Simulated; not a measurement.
**Ti2O: convergence and cost**

Aim, for Ti2O: relax the cell with several choices of dispersion correction.

Method: DFT r2SCAN, scalar-relativistic, plane waves, PAW for the base; runs at other levels say so in their headings and inputs.

1 further run of the same task is left out (set aside as unsound or not needed). Runs told in other sessions of the task aren't counted.

## (1) The structure to begin with

It takes space group P-3m1 (No. 164, trigonal). Conventional cell: a = 2.919 Å, b = 2.919 Å, c = 4.713 Å, α = 90.00°, β = 90.00°, γ = 120.00°. Around Ti (site symmetry 3m) lie 3 O at 2.14 Å. O (site symmetry -3m) has 6 Ti at 2.14 Å in its first shell of neighbours.

Coordinates:

```cif
data_structure
_symmetry_space_group_name_H-M 'P 1'
_symmetry_Int_Tables_number 1
_cell_length_a 2.9194
_cell_length_b 2.9194
_cell_length_c 4.7130
_cell_angle_alpha 90.000
_cell_angle_beta 90.000
_cell_angle_gamma 120.000
_cell_volume 34.79
loop_
_atom_site_label
_atom_site_type_symbol
_atom_site_fract_x
_atom_site_fract_y
_atom_site_fract_z
_atom_site_occupancy
Ti1 Ti 0.66667 0.33333 0.27874 1
Ti2 Ti 0.33333 0.66667 0.72126 1
O1 O 0.00000 0.00000 0.00000 1
```

Source of the structure: the Crystallography Open Database. It is taken as it stands there.

## (2) The base input

input.yaml reads:

```yaml
crystal:
  lattice:
    - [2.9193980238, 0.0, 0.0]
    - [-1.4596990119, 2.5282728524, 0.0]
    - [0.0, 0.0, 4.713]
  atoms:
    - { symbol: Ti, position: [0.6666666667, 0.3333333333, 0.27874] }
    - { symbol: Ti, position: [0.3333333333, 0.6666666667, 0.72126] }
    - { symbol: O, position: [0.0, 0.0, 0.0] }
basis:
  ecutwfc: 500
kpoints:
  mp_grid: { grid: [18, 18, 10] }
hamiltonian:
  xc: r2scan
scf:
  occupations: { method: gaussian, width: 0.1 }
output:
  forces: true
  stress: true
  eigenvalues: true
  populations: true
```


## (3) Relaxing with dispersion correction D3(BJ)

Edit input.yaml of step 2 so:

```diff
@@ -15,2 +15,3 @@
   xc: r2scan
+  dispersion: d3bj
 scf:
@@ -21,2 +22,6 @@
   eigenvalues: true
-  populations: true
+relax:
+  adjacent_minimum: "off"
+  f_tol: 0.01
+  max_steps: 60
+  cell: { stress_tol: 0.05 }
```

The run is started by

```bash
> dft run input.yaml --threads 1 --pin off --max-ram 2560MiB --backend cpu --events-out ev --progress --plain --runs-dir out
```

What it wrote:

```text
Warning: the engine holds no damping parameters fitted to this dispersion correction and functional, so the run takes those fitted to r2scan beside the three-body term, which d3bj leaves out (hamiltonian.dispersion, under Limitations)
Warning: RAYON_NUM_THREADS=1 ignored (pool sized by the plan → 1); use --threads N
Engine: dft, x86_64-unknown-linux-gnu
Pseudopotentials: kind: paw
Pseudopotential: Ti, paw, valence charge 12, recommended cutoff 500 eV (meta_gga), Ti.paw
Pseudopotential: O, paw, valence charge 6, recommended cutoff 500 eV (meta_gga), O.paw
Functional definition: r2SCAN
  parameter k0 = 0.174
  parameter k1 = 0.065
  parameter a1 = 4.9479
  exchange = r2scan_x(k0 = k0, k1 = k1, a1 = a1)
  correlation = r2scan_c
Crystal: 3 atoms, lattice volume = 34.787 Å³
Basis set: ecut = 500 eV, 881 PW (Γ), exchange–correlation on 96×96×144 points (64 copies of the dense FFT grid, shifted against one another)
Bands: 19, of which v1, the nominal top of the filled ones, is band 15 counted from 1 (14 counted from 0)
Symmetry: 12 space group operations
Space group: P-3m1 (ITA 164), of the structure as read, at distance tolerance 3.3e-5 Å
k-points: 330 of 3240
Non-local potential: Ti, projectors of the file, l = 0: 3, l = 1: 2, l = 2: 3, l = 3: 1
Non-local potential: O, projectors of the file, l = 0: 2, l = 1: 2, l = 2: 1
PAW form: soft (Blöchl's): semilocal exchange-correlation on the pseudo side does not see the compensation charge
PAW frozen core: Ti, regenerated for the run's functional (the file was generated under x = pbe(κ = 0.804, μ = 0.2195149727645171), c = pbe(β = 0.06672455060314922))
PAW frozen core: O, regenerated for the run's functional (the file was generated under x = pbe(κ = 0.804, μ = 0.2195149727645171), c = pbe(β = 0.06672455060314922))
PAW one-centre angular grid: Ti, 590 points (default); XC on 160 Gauss nodes
PAW one-centre angular grid: O, 302 points (default); XC on 160 Gauss nodes
Initial density: superposition of atomic densities (neutral atoms: chi_scale 0, normalization atom), corrected by the library's trained network
Initial wavefunctions: pseudopotential atomic-orbital guess
Functional: x = r2scan, c = r2scan; τ floored in thin density (d = 2e-4 eV/Å³)
SCF iter   1: F=—  HF=-5581.196577 eV  |F-HF|=—  |Δ(HF+E_count)|=         —  Δρ=2.06e-2  dr2=1.42e-1  dr2_τ=1.09e-1  ethr=1.77e-3  ⟨swp⟩=4.2  Hψ=23718  notcnv=0
preconditioner: auto → none  [metal: Δε(μ)=0.006 eV  Ē_g=8.880 eV  σ=0.100 eV  W_gap=0.03  n_scr=8 (ndim 8)  ℏωp=23.6 eV  f_vac=0.000  D(μ)=0.76/eV (n_scr^D=2)  sad-step TF]
SCF iter   2: F=—  HF=-5581.322222 eV  |F-HF|=—  |Δ(HF+E_count)|=   1.26e-1  Δρ=8.76e-3  dr2=2.76e-2  dr2_τ=2.09e-3  ethr=4.73e-4  ⟨swp⟩=2.0  Hψ=12539  notcnv=0  defer=1
SCF iter   3: F=—  HF=-5581.322691 eV  |F-HF|=—  |Δ(HF+E_count)|=   4.68e-4  Δρ=3.50e-3  dr2=5.96e-3  dr2_τ=4.22e-4  ethr=9.20e-5  ⟨swp⟩=2.0  Hψ=10877  notcnv=0  defer=1
SCF iter   4: F=—  HF=-5581.322300 eV  |F-HF|=—  |Δ(HF+E_count)|=   3.91e-4  Δρ=2.64e-3  dr2=2.15e-3  dr2_τ=2.49e-4  ethr=1.99e-5  ⟨swp⟩=2.0  Hψ=9697  notcnv=0  defer=1
SCF iter   5: F=—  HF=-5581.322114 eV  |F-HF|=—  |Δ(HF+E_count)|=   1.86e-4  Δρ=8.14e-4  dr2=2.66e-4  dr2_τ=1.77e-5  ethr=7.18e-6  ⟨swp⟩=1.3  Hψ=9009  notcnv=0
SCF iter   6: F=—  HF=-5581.322112 eV  |F-HF|=—  |Δ(HF+E_count)|=   1.79e-6  Δρ=2.73e-4  dr2=2.15e-5  dr2_τ=1.13e-6  ethr=8.88e-7  ⟨swp⟩=2.2  Hψ=8538  notcnv=0
SCF iter   7: F=—  HF=-5581.322121 eV  |F-HF|=—  |Δ(HF+E_count)|=   9.20e-6  Δρ=4.15e-5  dr2=6.68e-7  dr2_τ=6.09e-8  ethr=7.18e-8  ⟨swp⟩=2.4  Hψ=9928  notcnv=0
SCF iter   8: F=-5581.322121 eV  HF=-5581.322121 eV  |F-HF|=1.14e-8  |Δ(HF+E_count)|=   1.02e-7  Δρ=6.80e-6  dr2=1.92e-8  dr2_τ=7.25e-10  ethr=3.33e-10  ⟨swp⟩=5.6  Hψ=25795  notcnv=0
SCF 1 converged in 8 iterations: F = -5581.322121 eV  dr2 = 1.92e-8
relax step   1: F+E_penalty+E_count = -5581.32212106 eV  Δ(F+E_penalty+E_count) = +0.000e0 eV  max|allowed force component| = 1.047e0 eV/Å  Δτ_max = 0.0000 Å  P = +5.690 GPa  Ω = 34.787 Å³  (8 SCF iters, dr2 threshold 1.00e-7 eV, accepted)
Crystal: 3 atoms, lattice volume = 36.441 Å³
Basis set: ecut = 500 eV, 929 PW (Γ), exchange–correlation on 96×96×144 points (64 copies of the dense FFT grid, shifted against one another)
Initial density: handed on by an earlier stage of this run
Initial wavefunctions: those handed on with the density
iter 1 solved again at ethr=1.09e-3 eV; its pass at ethr=3.10e-3 eV (dr2=3.28e-1 eV) is discarded
SCF iter   1: F=—  HF=-5581.182708 eV  |F-HF|=—  |Δ(HF+E_count)|=         —  Δρ=1.76e-2  dr2=3.35e-1  dr2_τ=5.87e-1  ethr=1.09e-3  ⟨swp⟩=1.0  Hψ=42772  notcnv=0
preconditioner: auto → Kerker (q_TF=auto, 2.641 Å⁻¹)  [metal: Δε(μ)=0.020 eV  Ē_g=6.202 eV  σ=0.100 eV  W_gap=0.11  n_scr=10 (ndim 8)  ℏωp=21.3 eV  f_vac=0.000  D(μ)=1.09/eV (n_scr^D=2)]
SCF iter   2: F=—  HF=-5581.383573 eV  |F-HF|=—  |Δ(HF+E_count)|=   2.01e-1  Δρ=9.12e-3  dr2=1.05e-1  dr2_τ=1.94e-3  ethr=1.09e-3  ⟨swp⟩=2.7  Hψ=10601  notcnv=0
SCF iter   3: F=—  HF=-5581.363689 eV  |F-HF|=—  |Δ(HF+E_count)|=   1.99e-2  Δρ=4.87e-3  dr2=3.11e-2  dr2_τ=1.26e-3  ethr=3.49e-4  ⟨swp⟩=2.0  Hψ=9916  notcnv=0
SCF iter   4: F=—  HF=-5581.356588 eV  |F-HF|=—  |Δ(HF+E_count)|=   7.10e-3  Δρ=1.98e-3  dr2=1.96e-3  dr2_τ=9.36e-5  ethr=1.04e-4  ⟨swp⟩=2.0  Hψ=8003  notcnv=0
SCF iter   5: F=—  HF=-5581.356311 eV  |F-HF|=—  |Δ(HF+E_count)|=   2.77e-4  Δρ=6.81e-4  dr2=1.35e-4  dr2_τ=2.32e-5  ethr=6.52e-6  ⟨swp⟩=2.8  Hψ=10090  notcnv=0
SCF iter   6: F=—  HF=-5581.356344 eV  |F-HF|=—  |Δ(HF+E_count)|=   3.26e-5  Δρ=2.63e-4  dr2=2.75e-5  dr2_τ=1.25e-6  ethr=4.49e-7  ⟨swp⟩=2.9  Hψ=11154  notcnv=0
SCF iter   7: F=—  HF=-5581.356346 eV  |F-HF|=—  |Δ(HF+E_count)|=   2.50e-6  Δρ=6.65e-5  dr2=1.77e-6  dr2_τ=8.31e-8  ethr=9.15e-8  ⟨swp⟩=2.0  Hψ=7950  notcnv=0
SCF iter   8: F=—  HF=-5581.356346 eV  |F-HF|=—  |Δ(HF+E_count)|=   4.04e-8  Δρ=2.73e-5  dr2=3.50e-7  dr2_τ=6.83e-9  ethr=1.00e-9  ⟨swp⟩=5.4  Hψ=29114  notcnv=0
SCF iter   9: F=-5581.356346 eV  HF=-5581.356346 eV  |F-HF|=7.43e-9  |Δ(HF+E_count)|=   4.23e-8  Δρ=6.68e-6  dr2=2.12e-8  dr2_τ=4.29e-10  ethr=1.00e-9  ⟨swp⟩=4.0  Hψ=18759  notcnv=0
the search or the solves at the SCF's close seem to have found levels that the self-consistency loop had missed (the run counts 1). By its estimate they hold under 1e-12 electrons; where the run keeps them, the occupations were computed again with them
SCF 2 converged in 9 iterations: F = -5581.356346 eV  dr2 = 2.12e-8
relax step   2: F+E_penalty+E_count = -5581.35634620 eV  Δ(F+E_penalty+E_count) = -3.423e-2 eV  max|allowed force component| = 3.991e-1 eV/Å  Δτ_max = 0.0617 Å  P = -3.371 GPa  Ω = 36.441 Å³  energy of the carried Pulay correction = -1.176e-3 eV  (9 SCF iters, dr2 threshold 3.00e-7 eV, accepted)
Crystal: 3 atoms, lattice volume = 35.904 Å³
Basis set: ecut = 500 eV, 917 PW (Γ), exchange–correlation on 96×96×144 points (64 copies of the dense FFT grid, shifted against one another)
iter 1 solved again at ethr=8.04e-5 eV; its pass at ethr=3.10e-3 eV (dr2=2.41e-2 eV) is discarded
SCF iter   1: F=—  HF=-5581.356157 eV  |F-HF|=—  |Δ(HF+E_count)|=         —  Δρ=5.50e-3  dr2=2.49e-2  dr2_τ=4.81e-2  ethr=8.04e-5  ⟨swp⟩=1.0  Hψ=41461  notcnv=0
preconditioner: auto → Kerker (q_TF=auto, 2.648 Å⁻¹)  [metal: Δε(μ)=0.002 eV  Ē_g=8.603 eV  σ=0.100 eV  W_gap=0.01  n_scr=10 (ndim 8)  ℏωp=23.2 eV  f_vac=0.000  D(μ)=0.94/eV (n_scr^D=2)]
SCF iter   2: F=—  HF=-5581.389352 eV  |F-HF|=—  |Δ(HF+E_count)|=   3.32e-2  Δρ=2.74e-3  dr2=8.62e-3  dr2_τ=1.85e-4  ethr=8.04e-5  ⟨swp⟩=2.1  Hψ=10264  notcnv=0
SCF iter   3: F=—  HF=-5581.387705 eV  |F-HF|=—  |Δ(HF+E_count)|=   1.65e-3  Δρ=1.50e-3  dr2=2.42e-3  dr2_τ=1.26e-4  ethr=2.87e-5  ⟨swp⟩=2.0  Hψ=7258  notcnv=0
SCF iter   4: F=—  HF=-5581.387190 eV  |F-HF|=—  |Δ(HF+E_count)|=   5.15e-4  Δρ=5.53e-4  dr2=1.43e-4  dr2_τ=1.04e-5  ethr=8.08e-6  ⟨swp⟩=2.0  Hψ=7974  notcnv=0
SCF iter   5: F=—  HF=-5581.387182 eV  |F-HF|=—  |Δ(HF+E_count)|=   7.84e-6  Δρ=1.80e-4  dr2=8.99e-6  dr2_τ=1.28e-6  ethr=4.76e-7  ⟨swp⟩=2.6  Hψ=10059  notcnv=0
SCF iter   6: F=—  HF=-5581.387186 eV  |F-HF|=—  |Δ(HF+E_count)|=   4.35e-6  Δρ=7.06e-5  dr2=1.46e-6  dr2_τ=1.27e-7  ethr=3.00e-8  ⟨swp⟩=2.1  Hψ=8797  notcnv=0
SCF iter   7: F=-5581.387187 eV  HF=-5581.387187 eV  |F-HF|=1.88e-9  |Δ(HF+E_count)|=   4.13e-7  Δρ=2.10e-5  dr2=1.35e-7  dr2_τ=6.38e-9  ethr=1.00e-9  ⟨swp⟩=5.3  Hψ=26070  notcnv=0
SCF 3 converged in 7 iterations: F = -5581.387187 eV  dr2 = 1.35e-7
relax step   3: F+E_penalty+E_count = -5581.38718668 eV  Δ(F+E_penalty+E_count) = -3.084e-2 eV  max|allowed force component| = 2.811e-2 eV/Å  Δτ_max = 0.0167 Å  P = -0.848 GPa  Ω = 35.904 Å³  energy of the carried Pulay correction = -8.008e-4 eV  (7 SCF iters, dr2 threshold 3.00e-7 eV, accepted)
Crystal: 3 atoms, lattice volume = 35.759 Å³
iter 1 solved again at ethr=2.78e-6 eV; its pass at ethr=3.10e-3 eV (dr2=8.35e-4 eV) is discarded
SCF iter   1: F=—  HF=-5581.387121 eV  |F-HF|=—  |Δ(HF+E_count)|=         —  Δρ=9.25e-4  dr2=7.58e-4  dr2_τ=1.09e-3  ethr=2.78e-6  ⟨swp⟩=2.5  Hψ=39262  notcnv=0
preconditioner: auto → Kerker (q_TF=auto, 2.650 Å⁻¹)  [metal: Δε(μ)=0.005 eV  Ē_g=8.661 eV  σ=0.100 eV  W_gap=0.03  n_scr=10 (ndim 8)  ℏωp=23.2 eV  f_vac=0.000  D(μ)=0.91/eV (n_scr^D=2)]
SCF iter   2: F=—  HF=-5581.388090 eV  |F-HF|=—  |Δ(HF+E_count)|=   9.69e-4  Δρ=4.60e-4  dr2=2.34e-4  dr2_τ=7.16e-6  ethr=2.53e-6  ⟨swp⟩=2.2  Hψ=10074  notcnv=0
SCF iter   3: F=—  HF=-5581.388046 eV  |F-HF|=—  |Δ(HF+E_count)|=   4.42e-5  Δρ=2.59e-4  dr2=8.25e-5  dr2_τ=3.73e-6  ethr=7.79e-7  ⟨swp⟩=2.1  Hψ=7509  notcnv=0
SCF iter   4: F=—  HF=-5581.388027 eV  |F-HF|=—  |Δ(HF+E_count)|=   1.81e-5  Δρ=8.93e-5  dr2=4.58e-6  dr2_τ=2.68e-7  ethr=2.75e-7  ⟨swp⟩=2.0  Hψ=7970  notcnv=0
SCF iter   5: F=-5581.388027 eV  HF=-5581.388027 eV  |F-HF|=9.98e-8  |Δ(HF+E_count)|=   4.87e-7  Δρ=3.24e-5  dr2=2.58e-7  dr2_τ=3.36e-8  ethr=1.00e-9  ⟨swp⟩=3.3  Hψ=24720  notcnv=0
SCF 4 converged in 5 iterations: F = -5581.388027 eV  dr2 = 2.58e-7
relax step   4: F+E_penalty+E_count = -5581.38802708 eV  Δ(F+E_penalty+E_count) = -8.404e-4 eV  max|allowed force component| = 2.538e-2 eV/Å  Δτ_max = 0.0020 Å  P = -0.045 GPa  Ω = 35.759 Å³  energy of the carried Pulay correction = -6.981e-4 eV  (5 SCF iters, dr2 threshold 3.00e-7 eV, accepted)
Crystal: 3 atoms, lattice volume = 35.754 Å³
iter 1 solved again at ethr=1.53e-7 eV; its pass at ethr=3.10e-3 eV (dr2=4.60e-5 eV) is discarded
SCF iter   1: F=—  HF=-5581.387972 eV  |F-HF|=—  |Δ(HF+E_count)|=         —  Δρ=2.54e-4  dr2=4.31e-5  dr2_τ=2.14e-4  ethr=1.53e-7  ⟨swp⟩=1.1  Hψ=34544  notcnv=0
preconditioner: auto → Kerker (q_TF=auto, 2.650 Å⁻¹)  [metal: Δε(μ)=0.007 eV  Ē_g=8.677 eV  σ=0.100 eV  W_gap=0.04  n_scr=10 (ndim 8)  ℏωp=23.2 eV  f_vac=0.000  D(μ)=0.92/eV (n_scr^D=2)]
SCF iter   2: F=—  HF=-5581.388076 eV  |F-HF|=—  |Δ(HF+E_count)|=   1.05e-4  Δρ=1.47e-4  dr2=1.79e-5  dr2_τ=2.08e-7  ethr=1.44e-7  ⟨swp⟩=2.0  Hψ=10086  notcnv=0
SCF iter   3: F=—  HF=-5581.388068 eV  |F-HF|=—  |Δ(HF+E_count)|=   8.76e-6  Δρ=5.68e-5  dr2=1.85e-6  dr2_τ=7.77e-8  ethr=5.96e-8  ⟨swp⟩=2.0  Hψ=7993  notcnv=0
SCF iter   4: F=—  HF=-5581.388067 eV  |F-HF|=—  |Δ(HF+E_count)|=   3.87e-7  Δρ=2.55e-5  dr2=4.64e-7  dr2_τ=2.77e-8  ethr=6.18e-9  ⟨swp⟩=2.1  Hψ=8047  notcnv=0
SCF iter   5: F=—  HF=-5581.388067 eV  |F-HF|=—  |Δ(HF+E_count)|=   5.04e-8  Δρ=1.68e-5  dr2=6.33e-8  dr2_τ=8.44e-9  ethr=1.55e-9  ⟨swp⟩=2.0  Hψ=8178  notcnv=0
SCF iter   6: F=-5581.388067 eV  HF=-5581.388067 eV  |F-HF|=2.06e-9  |Δ(HF+E_count)|=   7.01e-9  Δρ=4.07e-6  dr2=4.35e-9  dr2_τ=7.14e-10  ethr=1.34e-10  ⟨swp⟩=4.2  Hψ=19639  notcnv=0
SCF 5 converged in 6 iterations: F = -5581.388067 eV  dr2 = 4.35e-9
relax step   5: F+E_penalty+E_count = -5581.38806723 eV  Δ(F+E_penalty+E_count) = -4.015e-5 eV  max|allowed force component| = 2.226e-3 eV/Å  Δτ_max = 0.0013 Å  P = +0.005 GPa  Ω = 35.754 Å³  energy of the carried Pulay correction = -6.947e-4 eV  (6 SCF iters, dr2 threshold 4.03e-8 eV, accepted)
Initial wavefunctions: pseudopotential atomic-orbital guess (no wavefunctions were taken with the density)
iter 1 solved again at ethr=8.47e-9 eV; its pass at ethr=3.10e-3 eV (dr2=2.54e-6 eV) is discarded
SCF iter   1: F=—  HF=-5581.388732 eV  |F-HF|=—  |Δ(HF+E_count)|=         —  Δρ=1.85e-4  dr2=4.44e-7  dr2_τ=2.40e-6  ethr=8.47e-9  ⟨swp⟩=3.2  Hψ=42419  notcnv=0
preconditioner: auto → Kerker (q_TF=auto, 2.650 Å⁻¹)  [metal: Δε(μ)=0.007 eV  Ē_g=8.675 eV  σ=0.100 eV  W_gap=0.04  n_scr=10 (ndim 8)  ℏωp=23.2 eV  f_vac=0.000  D(μ)=0.92/eV (n_scr^D=2)]
SCF iter   2: F=—  HF=-5581.388762 eV  |F-HF|=—  |Δ(HF+E_count)|=   3.02e-5  Δρ=9.53e-5  dr2=1.38e-7  dr2_τ=1.16e-6  ethr=1.48e-9  ⟨swp⟩=2.0  Hψ=8330  notcnv=0
SCF iter   3: F=—  HF=-5581.388774 eV  |F-HF|=—  |Δ(HF+E_count)|=   1.15e-5  Δρ=6.51e-6  dr2=3.35e-9  dr2_τ=4.01e-9  ethr=4.61e-10  ⟨swp⟩=2.0  Hψ=10521  notcnv=0
SCF iter   4: F=—  HF=-5581.388774 eV  |F-HF|=—  |Δ(HF+E_count)|=   2.10e-8  Δρ=1.61e-6  dr2=4.36e-10  dr2_τ=1.72e-10  ethr=1.12e-11  ⟨swp⟩=2.4  Hψ=10776  notcnv=0
SCF iter   5: F=—  HF=-5581.388774 eV  |F-HF|=—  |Δ(HF+E_count)|=  9.86e-10  Δρ=8.00e-7  dr2=1.04e-10  dr2_τ=2.46e-11  ethr=1.45e-12  ⟨swp⟩=2.0  Hψ=8656  notcnv=0
SCF iter   6: F=-5581.388774 eV  HF=-5581.388774 eV  |F-HF|=5.46e-11  |Δ(HF+E_count)|=  1.07e-10  Δρ=3.24e-7  dr2=1.63e-11  dr2_τ=5.50e-12  ethr=1.00e-12  ⟨swp⟩=5.1  Hψ=24422  notcnv=0
SCF 6 converged in 6 iterations: F = -5581.388774 eV  dr2 = 1.63e-11
relax step   6: F+E_penalty+E_count = -5581.38877371 eV  Δ(F+E_penalty+E_count) = -7.065e-4 eV  max|allowed force component| = 2.387e-3 eV/Å  Δτ_max = 0.0000 Å  P = +0.009 GPa  Ω = 35.754 Å³  stress off target by 1.72e-2 GPa  SCF on the basis re-selected at this cell (its energy is not comparable with the rows above)  (6 SCF iters)
basis re-selected at this cell: Δ(F+E_penalty+E_count) = -7.065e-4 eV, ΔP = +0.004 GPa vs the last step (what re-selecting the basis moved, of the pressure what is left beyond the Pulay correction that the steps carried, after the strain that the cell walked since its last selection, with what the two solves' SCF thresholds leave and, on support functions, any second-order correction that the steps lacked; it is no measure of the basis error at this ecutwfc). This SCF's stress stands 1.72e-2 GPa from its target on what of the cell is left free (relax.cell.stress_tol is 5.00e-2 GPa) and its largest allowed force component is 2.39e-3 eV/Å (relax.f_tol is 1.00e-2 eV/Å): within both
SCF converged after 6 iterations
Free energy (F): -5581.388774 eV
Harris-Foulkes:  -5581.388774 eV  (|F-HF|=5.46e-11)
Internal energy: -5581.384193 eV  (E = F + TS)
E sigma→0 (E₀):  -5581.386483 eV
Entropy (-TS):   -0.004580 eV (-1.527 meV/atom)
Fermi energy:    15.760246 eV
--- Per-component energies (eV) ---
  E_band       = -282.247273
  E_kinetic    = 726.433695
  E_local      = -1724.279601  (includes V_loc(G=0)·N_el)
  E_nonlocal   = 61.287574
  E_hartree    = 700.516504
  E_xc         = -261.807002
  E_vxc        = -374.483825  (∫ρ·V_xc dr)
  E_paw        = -2273.540602  (= ΣΔE_a)
  E_vpaw       = -397.070616  (= ΣTr[D̂ρ^β])
  E_aug_tail   = 0.001183  (compensation charges beyond the density's cutoff)
  E_vtau       = 24.831254  (kinetic-family band-sum trace: ∫τ·v_τ [+ j·A + Jᵃ·Aᵃ] dr)
  E_ewald      = -2808.761199
  E_disp       = -0.695890  (pairwise vdW)
  E_core_change = -0.538855  (= ΣΔE_core)
  E_smearing   = -0.004580  (= −TS)
  E_closure    = -0.000000  (closes the sum)
  Σ components = -5581.388774   (vs F -5581.388774, Δ=0.00e0)
--- Forces (eV/Å), atoms counted from 1 ---
  atom   1  Ti     0.00000000    -0.00000000    -0.00238659
  atom   2  Ti    -0.00000000     0.00000000     0.00238659
  atom   3  O      0.00000000     0.00000000     0.00000000
  max |Σ_I F_I| component: 2.78e-17 eV/Å
--- Stress (GPa, compression-positive) ---
        0.017187      -0.000000      -0.000000
       -0.000000       0.017187       0.000000
       -0.000000       0.000000      -0.007626
  P = ⅓ Tr σ = 0.0089 GPa (0.089 kbar)
--- Band table (eV; the first three rows and the last of 330) ---
  k-point 0: bands = ["-43.9145", "-43.7766", "-19.5491", "-18.8293", "-18.8293", "-18.7576", "-18.7399", "-18.7399", "-6.8460", "7.5970", "9.3092", "9.3092", "11.6196", "15.3827", "15.9621", "16.3402", "16.3402", "16.8804", "16.8804"]
  k-point 1: bands = ["-43.9119", "-43.7793", "-19.5312", "-18.8281", "-18.8281", "-18.7778", "-18.7412", "-18.7412", "-6.8401", "7.5469", "9.3026", "9.3026", "11.7457", "15.2150", "16.1289", "16.3146", "16.3146", "16.8412", "16.8412"]
  k-point 2: bands = ["-43.9045", "-43.7869", "-19.4791", "-18.8359", "-18.8247", "-18.8247", "-18.7445", "-18.7445", "-6.8246", "7.4241", "9.2855", "9.2855", "12.0914", "14.9102", "16.2090", "16.2090", "16.4170", "16.9547", "16.9547"]
  k-point 329: bands = ["-43.7566", "-43.7566", "-19.2966", "-19.2966", "-19.1954", "-19.1766", "-18.8508", "-18.8508", "-6.3395", "7.6437", "7.6437", "8.3787", "14.1914", "14.7626", "14.7626", "17.0544", "17.0544", "17.3040", "18.6377"]
--- Relaxed structure (5 steps of the walk, 5 accepted, 1 SCFs on fresh bases) ---
  F+E_penalty+E_count = -5581.38877371 eV   max|allowed force component| = 2.387e-3 eV/Å   (the final SCF, on the basis selected at the relaxed cell)
  cell:  # Å, volume = 35.7542 Å³
    - [2.9353214996240826, -5.511587008277601e-33, 8.28714576607697e-18]
    - [-1.4676607498120413, 2.5420629869490905, -4.1435728830384865e-18]
    - [1.337855190586242e-17, 7.418686410611932e-34, 4.791652460222145]
  atoms:
    - { symbol: Ti, position: [0.6666666666666666, 0.33333333333333337, 0.2693509183560164] }
    - { symbol: Ti, position: [0.33333333333333337, 0.6666666666666667, 0.7306490816439836] }
    - { symbol: O, position: [6.229864741903181e-35, -6.506675730348026e-35, 0.0] }
```

Run time: 2.8 min. Hardware: 1 thread of Intel Xeon Platinum 8259CL at 2.50GHz (Skylake/Cascade Lake), shared host; peak memory 0.7 GiB.

The steps of the relaxation:

| step | E - E(step 1) (eV/cell) | largest force component (eV/Å) | pressure (GPa) | volume (Å³) |
| --- | --- | --- | --- | --- |
| 1 | 0.0000 | 1.0466 | 5.69 | 34.79 |
| 2 | -0.0342 | 0.3991 | -3.37 | 36.44 |
| 3 | -0.0651 | 0.0281 | -0.85 | 35.90 |
| 4 | -0.0659 | 0.0254 | -0.05 | 35.76 |
| 5 | -0.0659 | 0.0022 | 0.00 | 35.75 |
| 6 | -0.0667 | 0.0024 | 0.01 | 35.75 |

Step 1 is the start. Step 6 repeats the geometry before it on a plane-wave basis chosen anew for that cell, so its energy need not be comparable with the rows above.

|  | before | after | change |
| --- | --- | --- | --- |
| a (Å) | 2.919 | 2.935 | +0.5 % |
| b (Å) | 2.919 | 2.935 | +0.5 % |
| c (Å) | 4.713 | 4.792 | +1.7 % |
| volume (Å³/atom) | 11.60 | 11.92 | +2.8 % |
| shortest distance (Å) | 2.137 | 2.130 | -0.3 % |
| space group (0.01 Å) | P-3m1 | P-3m1 | same |

The run keeps the 12 symmetry operations of the start, so it could not have lowered the symmetry.

Result: -1860.4622 eV/atom at zero smearing, volume 11.92 Å³/atom and no gap on the mesh. The log warns that the dispersion damping parameters are borrowed.

[end of part 1 of 4]
